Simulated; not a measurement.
# Cu3O2: symmetry broken, then relaxed and further scans, part 2 of 2

This session takes Cu3O2 and sets out to relax the cell, disturb the structure and relax it again and break the symmetry and see whether a relaxation comes back.

DFT r2SCAN+U, scalar-relativistic, plane waves, PAW. Earlier steps stand in the parts before.

## Step 6: Single point of the disturbed structure

The input, input.yaml:

```yaml
crystal:
  lattice:
    - [-1.9923840509, 1.9923840509, 3.6814973074]
    - [1.9923840509, -1.9923840509, 3.6814973074]
    - [1.9923840509, 1.9923840509, -3.6814973074]
  atoms:
    - { symbol: Cu, position: [0.2419579258, 0.745179126, 0.5078698325] }
    - { symbol: Cu, position: [0.7419579258, 0.245179126, 0.5078698325] }
    - { symbol: Cu, position: [-0.0080420742, -0.004820874, 0.0078698325] }
    - { symbol: O, position: [0.0120631113, 0.5072313109, 0.4881952512] }
    - { symbol: O, position: [0.5120631113, 0.0072313109, 0.4881952512] }
basis:
  ecutwfc: 500
kpoints:
  mp_grid: { grid: [12, 12, 12] }
hamiltonian:
  xc: r2scan
  hubbard: { sites: [{ species: Cu, l: d, u_eff: 4.0 }] }
scf:
  occupations: { method: gaussian, width: 0.15 }
output:
  forces: true
  stress: true
  eigenvalues: true
```

On the command line:

```console
> dft run input.yaml --threads 2 --pin off --max-ram 5120MiB --backend cpu --events-out ev --progress --plain --runs-dir out
```

What it wrote:

```text
Warning: RAYON_NUM_THREADS=2 ignored (pool sized by the plan → 2); use --threads N
Cu: projections on atomic orbitals take those of the free atom [Ne] 3s2 3p6 3d10 4s1, of charge +0.00 (hamiltonian.pseudopotentials.projection_atoms); the dataset's partial waves leave at most 2.0e-6 of an orbital's norm unspanned inside its sphere
O: projections on atomic orbitals take those of the free atom [He] 2s2 2p4, of charge +0.00 (hamiltonian.pseudopotentials.projection_atoms); the dataset's partial waves leave at most 1.9e-8 of an orbital's norm unspanned inside its sphere
Engine: dft, x86_64-unknown-linux-gnu
Pseudopotentials: kind: paw
Pseudopotential: Cu, paw, valence charge 19, recommended cutoff 500 eV (meta_gga), Cu.paw
Pseudopotential: O, paw, valence charge 6, recommended cutoff 500 eV (meta_gga), O.paw
Functional definition: r2SCAN
  parameter k0 = 0.174
  parameter k1 = 0.065
  parameter a1 = 4.9479
  exchange = r2scan_x(k0 = k0, k1 = k1, a1 = a1)
  correlation = r2scan_c
Crystal: 5 atoms, lattice volume = 58.456 Å³
Basis set: ecut = 500 eV, 1525 PW (Γ), exchange–correlation on 144×144×144 points (64 copies of the dense FFT grid, shifted against one another)
Bands: 42, of which v1, the nominal top of the filled ones, is band 35 counted from 1 (34 counted from 0)
Symmetry: 1 space group operations
Space group: P1 (ITA 1), of the structure as read, at distance tolerance 3.9e-5 Å
k-points: 868 of 1728 (time reversal used)
Non-local potential: Cu, projectors of the file, l = 0: 3, l = 1: 2, l = 2: 3, l = 3: 1
Non-local potential: O, projectors of the file, l = 0: 2, l = 1: 2, l = 2: 1
PAW form: soft (Blöchl's): semilocal exchange-correlation on the pseudo side does not see the compensation charge
PAW frozen core: Cu, regenerated for the run's functional (the file was generated under x = pbe(κ = 0.804, μ = 0.2195149727645171), c = pbe(β = 0.06672455060314922))
PAW frozen core: O, regenerated for the run's functional (the file was generated under x = pbe(κ = 0.804, μ = 0.2195149727645171), c = pbe(β = 0.06672455060314922))
PAW one-centre angular grid: Cu, 590 points (default); XC on 160 Gauss nodes
PAW one-centre angular grid: O, 302 points (default); XC on 160 Gauss nodes
Initial density: superposition of atomic densities (chi_scale 0.1, normalization cell, long waves of neutral atoms under a Hubbard term (reshape's long-wave potential 0.03 eV rms, cloud 1.98 Å wide))
Initial wavefunctions: pseudopotential atomic-orbital guess
Functional: x = r2scan, c = r2scan; τ floored in thin density (d = 2e-4 eV/Å³)
iter 1 solved again at ethr=2.15e-3 eV; its pass at ethr=3.10e-3 eV (dr2=1.48e0 eV) is discarded
SCF iter   1: F=—  HF=-21024.323954 eV  |F-HF|=—  |Δ(HF+E_count)|=         —  Δρ=6.73e-2  dr2=1.49e0  dr2_τ=3.49e-2  ethr=2.15e-3  ⟨swp⟩=1.3  Hψ=161885  notcnv=0
preconditioner: auto → LDOS  [metal: Δε(μ)=0.004 eV  Ē_g=12.905 eV  σ=0.150 eV  W_gap=0.02  n_scr=14 (ndim 8)  ℏωp=32.6 eV  f_vac=0.070  D(μ)=1.61/eV (n_scr^D=10)  β→1.0]
SCF iter   2: F=—  HF=-21026.343087 eV  |F-HF|=—  |Δ(HF+E_count)|=    2.02e0  Δρ=1.56e-1  dr2=8.38e0  dr2_τ=1.26e-1  ethr=2.15e-3  ⟨swp⟩=3.7  Hψ=79151  notcnv=0  defer=1  recentre
SCF iter   3: F=—  HF=-21024.644924 eV  |F-HF|=—  |Δ(HF+E_count)|=    1.70e0  Δρ=4.76e-2  dr2=7.20e-1  dr2_τ=2.96e-2  ethr=2.15e-3  ⟨swp⟩=3.0  Hψ=81240  notcnv=0  defer=1918
SCF iter   4: F=—  HF=-21024.768279 eV  |F-HF|=—  |Δ(HF+E_count)|=   1.23e-1  Δρ=3.40e-2  dr2=3.21e-1  dr2_τ=1.23e-2  ethr=1.04e-3  ⟨swp⟩=2.0  Hψ=62912  notcnv=0  defer=1945
SCF iter   5: F=—  HF=-21024.735941 eV  |F-HF|=—  |Δ(HF+E_count)|=   3.23e-2  Δρ=9.80e-3  dr2=3.31e-2  dr2_τ=2.66e-3  ethr=4.65e-4  ⟨swp⟩=2.0  Hψ=53317  notcnv=0  defer=1945
SCF iter   6: F=—  HF=-21024.737071 eV  |F-HF|=—  |Δ(HF+E_count)|=   1.13e-3  Δρ=4.74e-3  dr2=4.63e-3  dr2_τ=7.03e-4  ethr=4.80e-5  ⟨swp⟩=1.5  Hψ=52874  notcnv=0  defer=1945
SCF iter   7: F=—  HF=-21024.739293 eV  |F-HF|=—  |Δ(HF+E_count)|=   2.22e-3  Δρ=2.44e-3  dr2=1.10e-3  dr2_τ=2.05e-4  ethr=6.70e-6  ⟨swp⟩=2.0  Hψ=52202  notcnv=0  defer=1945
SCF iter   8: F=—  HF=-21024.739636 eV  |F-HF|=—  |Δ(HF+E_count)|=   3.44e-4  Δρ=1.66e-3  dr2=1.05e-3  dr2_τ=1.17e-5  ethr=1.59e-6  ⟨swp⟩=2.0  Hψ=53134  notcnv=0  defer=1945
SCF iter   9: F=—  HF=-21024.739490 eV  |F-HF|=—  |Δ(HF+E_count)|=   1.46e-4  Δρ=8.37e-4  dr2=2.69e-4  dr2_τ=6.28e-6  ethr=1.52e-6  ⟨swp⟩=2.0  Hψ=47628  notcnv=0  defer=1945
SCF iter  10: F=—  HF=-21024.739474 eV  |F-HF|=—  |Δ(HF+E_count)|=   1.65e-5  Δρ=1.46e-4  dr2=3.07e-6  dr2_τ=7.49e-7  ethr=3.90e-7  ⟨swp⟩=2.4  Hψ=50412  notcnv=0  defer=1945
SCF iter  11: F=—  HF=-21024.739479 eV  |F-HF|=—  |Δ(HF+E_count)|=   4.86e-6  Δρ=1.40e-4  dr2=5.72e-6  dr2_τ=1.74e-7  ethr=4.44e-9  ⟨swp⟩=2.0  Hψ=58461  notcnv=0  defer=1945
SCF iter  12: F=—  HF=-21024.739479 eV  |F-HF|=—  |Δ(HF+E_count)|=   4.36e-8  Δρ=8.84e-5  dr2=2.02e-6  dr2_τ=7.66e-8  ethr=4.44e-9  ⟨swp⟩=2.0  Hψ=63686  notcnv=0  defer=1945
SCF iter  13: F=—  HF=-21024.739478 eV  |F-HF|=—  |Δ(HF+E_count)|=   3.62e-7  Δρ=3.00e-5  dr2=2.37e-7  dr2_τ=1.22e-8  ethr=2.93e-9  ⟨swp⟩=2.0  Hψ=50210  notcnv=0  defer=1945
SCF iter  14: F=-21024.739478 eV  HF=-21024.739478 eV  |F-HF|=3.64e-9  |Δ(HF+E_count)|=   4.95e-9  Δρ=8.97e-6  dr2=1.58e-8  dr2_τ=2.06e-9  ethr=1.45e-10  ⟨swp⟩=9.1  Hψ=141979  notcnv=0
SCF 1 converged in 14 iterations: F = -21024.739478 eV  dr2 = 1.58e-8
SCF converged after 14 iterations
Free energy (F): -21024.739478 eV
Harris-Foulkes:  -21024.739478 eV  (|F-HF|=3.64e-9)
Internal energy: -21024.721744 eV  (E = F + TS)
E sigma→0 (E₀):  -21024.730611 eV
Entropy (-TS):   -0.017735 eV (-3.547 meV/atom)
Fermi energy:    10.367462 eV
--- Per-component energies (eV) ---
  E_band       = -1489.274518
  E_kinetic    = 1248.797842
  E_local      = -15225.535438  (includes V_loc(G=0)·N_el)
  E_nonlocal   = 1303.958845
  E_hartree    = 6674.033470
  E_xc         = -392.942961
  E_vxc        = -576.478035  (∫ρ·V_xc dr)
  E_hubbard    = 1.919280  (on-site DFT+U / exact-exchange correction)
  E_vhub       = -53.995279  (the Hubbard potential's part of the band-sum identity)
  E_paw        = -5368.968728  (= ΣΔE_a)
  E_vpaw       = -1573.271635  (= ΣTr[D̂ρ^β])
  E_aug_tail   = 0.002480  (compensation charges beyond the density's cutoff)
  E_vtau       = 39.175136  (kinetic-family band-sum trace: ∫τ·v_τ [+ j·A + Jᵃ·Aᵃ] dr)
  E_ewald      = -9265.019328
  E_core_change = -0.967206  (= ΣΔE_core)
  E_smearing   = -0.017735  (= −TS)
  E_closure    = -0.000000  (closes the sum)
  Σ components = -21024.739478   (vs F -21024.739478, Δ=0.00e0)
--- Forces (eV/Å), atoms counted from 1 ---
  atom   1  Cu     0.05135789     0.02868232     5.41748483
  atom   2  Cu     0.06749830     0.02168124     5.42012879
  atom   3  Cu    -0.51869235    -0.21169386     0.27123527
  atom   4  O      0.41809682    -0.00897134    -5.55122466
  atom   5  O     -0.01818526     0.17033382    -5.55773515
  max |Σ_I F_I| component: 1.11e-4 eV/Å
--- Stress (GPa, compression-positive) ---
        0.920445      -0.021462       1.814294
       -0.021462       0.516164       0.757435
        1.814293       0.757434      23.582185
  P = ⅓ Tr σ = 8.3396 GPa (83.396 kbar)
--- Band table (eV; the first three rows and the last of 868) ---
  k-point 0: bands = ["-105.1128", "-104.8287", "-104.8263", "-60.9836", "-60.9783", "-60.9162", "-60.8331", "-60.8312", "-60.6397", "-60.6391", "-60.5862", "-60.5847", "-9.9093", "-8.6692", "3.4023", "4.0212", "4.0287", "4.8960", "5.3470", "5.8034", "5.9166", "5.9441", "6.0384", "6.7640", "6.9467", "6.9732", "7.2512", "7.5732", "7.6071", "7.9738", "8.3474", "8.4369", "9.2350", "9.2442", "10.8235", "11.0337", "16.4712", "16.4762", "18.2990", "18.9461", "22.0153", "22.9058"]
  k-point 1: bands = ["-105.1128", "-104.8287", "-104.8265", "-60.9836", "-60.9784", "-60.9161", "-60.8331", "-60.8314", "-60.6401", "-60.6384", "-60.5864", "-60.5848", "-9.8717", "-8.6861", "3.3610", "3.9268", "4.0707", "4.9086", "5.3826", "5.7344", "5.9389", "6.0078", "6.0825", "6.7218", "6.8762", "6.9225", "7.2255", "7.5561", "7.5576", "7.6614", "8.3422", "8.8862", "9.2382", "9.2826", "10.7024", "11.1826", "15.7580", "16.7249", "18.5943", "19.6143", "22.1953", "23.0179"]
  k-point 2: bands = ["-105.1130", "-104.8285", "-104.8269", "-60.9837", "-60.9785", "-60.9156", "-60.8330", "-60.8317", "-60.6413", "-60.6365", "-60.5883", "-60.5838", "-9.7674", "-8.7311", "3.2569", "3.6873", "4.1602", "4.8876", "5.4146", "5.6221", "6.0031", "6.1206", "6.1995", "6.5844", "6.6852", "6.9078", "7.1582", "7.3529", "7.4609", "7.5208", "8.3528", "9.2572", "9.3541", "9.6246", "10.4506", "11.5466", "14.5969", "17.3007", "19.1519", "20.7106", "21.9577", "22.9733"]
  k-point 867: bands = ["-105.1135", "-104.8293", "-104.8272", "-60.9835", "-60.9783", "-60.9124", "-60.8354", "-60.8322", "-60.6393", "-60.6386", "-60.5861", "-60.5846", "-9.5111", "-9.0554", "2.6120", "4.6476", "4.6618", "5.5366", "5.6522", "5.7783", "5.8944", "5.9692", "6.1510", "6.4578", "6.5088", "6.5357", "7.2853", "7.3046", "7.3573", "7.3675", "7.6062", "8.1623", "8.9203", "9.8591", "9.8766", "14.5983", "15.7830", "17.6557", "17.6878", "18.6854", "20.9493", "25.2540"]
Occupation matrices written to <dir>
```

It took 2.8 min on 2 threads of Intel Xeon 6975P-C (Granite Rapids), shared host.

The SCF converged, but the job hit its time limit in the analysis after it, so its record is incomplete and it isn't used below.

## Step 7: Breaking the symmetry

Atom 2 moved 0.75 Å. Displacements in the unstrained cell, with the mean shift removed:

| atom | ux (Å) | uy (Å) | uz (Å) |
| --- | --- | --- | --- |
| Cu1 | 0.018 | 0.117 | -0.092 |
| Cu2 | -0.073 | -0.468 | 0.369 |
| Cu3 | 0.018 | 0.117 | -0.092 |
| O4 | 0.018 | 0.117 | -0.092 |
| O5 | 0.018 | 0.117 | -0.092 |

## Step 8: The disturbed cell, one point

The input, input.yaml:

```yaml
crystal:
  lattice:
    - [-1.9923840509, 1.9923840509, 3.6814973074]
    - [1.9923840509, -1.9923840509, 3.6814973074]
    - [1.9923840509, 1.9923840509, -3.6814973074]
  atoms:
    - { symbol: Cu, position: [0.2668359656, 0.7420549972, 0.5339195329] }
    - { symbol: Cu, position: [0.6826561374, 0.2817800113, 0.3643218686] }
    - { symbol: Cu, position: [0.0168359656, -0.0079450028, 0.0339195329] }
    - { symbol: O, position: [0.0168359656, 0.4920549972, 0.5339195329] }
    - { symbol: O, position: [0.5168359656, -0.0079450028, 0.5339195329] }
basis:
  ecutwfc: 500
kpoints:
  mp_grid: { grid: [12, 12, 12] }
hamiltonian:
  xc: r2scan
  hubbard: { sites: [{ species: Cu, l: d, u_eff: 4.0 }] }
scf:
  occupations: { method: gaussian, width: 0.15 }
output:
  forces: true
  stress: true
  eigenvalues: true
```

On the command line:

```console
> dft run input.yaml --threads 2 --pin off --max-ram 5120MiB --backend cpu --events-out ev --progress --plain --runs-dir out
```

What it wrote:

```text
Warning: RAYON_NUM_THREADS=2 ignored (pool sized by the plan → 2); use --threads N
Cu: projections on atomic orbitals take those of the free atom [Ne] 3s2 3p6 3d10 4s1, of charge +0.00 (hamiltonian.pseudopotentials.projection_atoms); the dataset's partial waves leave at most 2.0e-6 of an orbital's norm unspanned inside its sphere
O: projections on atomic orbitals take those of the free atom [He] 2s2 2p4, of charge +0.00 (hamiltonian.pseudopotentials.projection_atoms); the dataset's partial waves leave at most 1.9e-8 of an orbital's norm unspanned inside its sphere
[... 10 set-up lines as earlier in the session ...]
Crystal: 5 atoms, lattice volume = 58.456 Å³
Basis set: ecut = 500 eV, 1525 PW (Γ), exchange–correlation on 144×144×144 points (64 copies of the dense FFT grid, shifted against one another)
Bands: 42, of which v1, the nominal top of the filled ones, is band 35 counted from 1 (34 counted from 0)
[... 2 set-up lines as earlier in the session ...]
k-points: 868 of 1728 (time reversal used)
[... 10 set-up lines as earlier in the session ...]
iter 1 solved again at ethr=2.76e-3 eV; its pass at ethr=3.10e-3 eV (dr2=1.91e0 eV) is discarded
SCF iter   1: F=—  HF=-21022.996985 eV  |F-HF|=—  |Δ(HF+E_count)|=         —  Δρ=7.04e-2  dr2=1.92e0  dr2_τ=7.40e-2  ethr=2.76e-3  ⟨swp⟩=1.3  Hψ=162375  notcnv=0
preconditioner: auto → LDOS  [metal: Δε(μ)=0.003 eV  Ē_g=12.999 eV  σ=0.150 eV  W_gap=0.01  n_scr=14 (ndim 8)  ℏωp=32.6 eV  f_vac=0.078  D(μ)=2.16/eV (n_scr^D=14)  β→1.0]
SCF iter   2: F=—  HF=-21025.070468 eV  |F-HF|=—  |Δ(HF+E_count)|=    2.07e0  Δρ=1.66e-1  dr2=9.62e0  dr2_τ=1.38e-1  ethr=2.76e-3  ⟨swp⟩=3.8  Hψ=79678  notcnv=0  defer=5  recentre
SCF iter   3: F=—  HF=-21023.260859 eV  |F-HF|=—  |Δ(HF+E_count)|=    1.81e0  Δρ=5.06e-2  dr2=8.79e-1  dr2_τ=3.23e-2  ethr=2.76e-3  ⟨swp⟩=3.0  Hψ=82113  notcnv=0  defer=1755
SCF iter   4: F=—  HF=-21023.348061 eV  |F-HF|=—  |Δ(HF+E_count)|=   8.72e-2  Δρ=3.55e-2  dr2=3.39e-1  dr2_τ=1.58e-2  ethr=1.27e-3  ⟨swp⟩=2.0  Hψ=62634  notcnv=0  defer=1822
SCF iter   5: F=—  HF=-21023.309299 eV  |F-HF|=—  |Δ(HF+E_count)|=   3.88e-2  Δρ=1.35e-2  dr2=5.40e-2  dr2_τ=5.14e-3  ethr=4.91e-4  ⟨swp⟩=2.0  Hψ=54036  notcnv=0  defer=1822
SCF iter   6: F=—  HF=-21023.312506 eV  |F-HF|=—  |Δ(HF+E_count)|=   3.21e-3  Δρ=9.73e-3  dr2=2.27e-2  dr2_τ=1.70e-3  ethr=7.83e-5  ⟨swp⟩=2.3  Hψ=62217  notcnv=0  defer=1810
SCF iter   7: F=—  HF=-21023.312193 eV  |F-HF|=—  |Δ(HF+E_count)|=   3.13e-4  Δρ=6.25e-3  dr2=6.72e-3  dr2_τ=1.07e-3  ethr=3.29e-5  ⟨swp⟩=2.0  Hψ=48273  notcnv=0  defer=1810
SCF iter   8: F=—  HF=-21023.314810 eV  |F-HF|=—  |Δ(HF+E_count)|=   2.62e-3  Δρ=3.35e-3  dr2=3.13e-3  dr2_τ=3.97e-4  ethr=9.74e-6  ⟨swp⟩=2.0  Hψ=53289  notcnv=0  defer=1810
SCF iter   9: F=—  HF=-21023.314702 eV  |F-HF|=—  |Δ(HF+E_count)|=   1.08e-4  Δρ=1.39e-3  dr2=8.00e-4  dr2_τ=2.72e-5  ethr=4.54e-6  ⟨swp⟩=2.2  Hψ=53625  notcnv=0  defer=1810
SCF iter  10: F=—  HF=-21023.314699 eV  |F-HF|=—  |Δ(HF+E_count)|=   2.78e-6  Δρ=3.85e-4  dr2=5.75e-5  dr2_τ=2.79e-6  ethr=1.16e-6  ⟨swp⟩=2.5  Hψ=50138  notcnv=0  defer=1810
SCF iter  11: F=—  HF=-21023.314728 eV  |F-HF|=—  |Δ(HF+E_count)|=   2.84e-5  Δρ=4.34e-4  dr2=7.59e-5  dr2_τ=7.28e-7  ethr=8.33e-8  ⟨swp⟩=2.0  Hψ=56601  notcnv=0  defer=1810
SCF iter  12: F=—  HF=-21023.314724 eV  |F-HF|=—  |Δ(HF+E_count)|=   3.56e-6  Δρ=2.95e-4  dr2=2.77e-5  dr2_τ=5.04e-7  ethr=8.33e-8  ⟨swp⟩=2.0  Hψ=57968  notcnv=0  defer=1810
SCF iter  13: F=—  HF=-21023.314719 eV  |F-HF|=—  |Δ(HF+E_count)|=   5.20e-6  Δρ=2.54e-4  dr2=2.46e-5  dr2_τ=2.34e-7  ethr=4.02e-8  ⟨swp⟩=2.0  Hψ=61815  notcnv=0  defer=1810
SCF iter  14: F=—  HF=-21023.314715 eV  |F-HF|=—  |Δ(HF+E_count)|=   3.74e-6  Δρ=6.10e-5  dr2=9.94e-7  dr2_τ=1.05e-7  ethr=3.57e-8  ⟨swp⟩=2.4  Hψ=52829  notcnv=0  defer=1810
SCF iter  15: F=—  HF=-21023.314715 eV  |F-HF|=—  |Δ(HF+E_count)|=   1.61e-7  Δρ=2.91e-5  dr2=2.50e-7  dr2_τ=1.36e-8  ethr=1.44e-9  ⟨swp⟩=2.0  Hψ=52302  notcnv=0  defer=1810
Error: SIGTERM received: cancelled by the caller after 15 completed SCF iterations
```

Wall time 2.3 min (2 threads of Intel Xeon 6975P-C (Granite Rapids), shared host).

It was stopped at the time limit.

## Step 9: Outcome

This closing draws on all 2 parts. Changes of volume or cell count from the first structure of part 1.

| quantity | value |
| --- | --- |
| relaxed cell (conventional) | a = 3.985 Å, b = 3.985 Å, c = 7.363 Å, α = 90.00°, β = 90.00°, γ = 90.00° |
| space group (0.01 Å) | I4/mmm (No. 139) |
| volume | 11.69 Å³/atom |
| all O atoms moved 0.2 A in one direction | timeout |
| atom 2 moved 0.75 A | timeout |

**Reading.** The relaxed volume is 2.8 % smaller than at the start. Symmetry broken, then relaxed, step 5: this part did not finish, so it gives no result. Test of stability by relaxation, step 7: this part did not finish, so it gives no result. The magnetic state reached may not be the lowest one. 
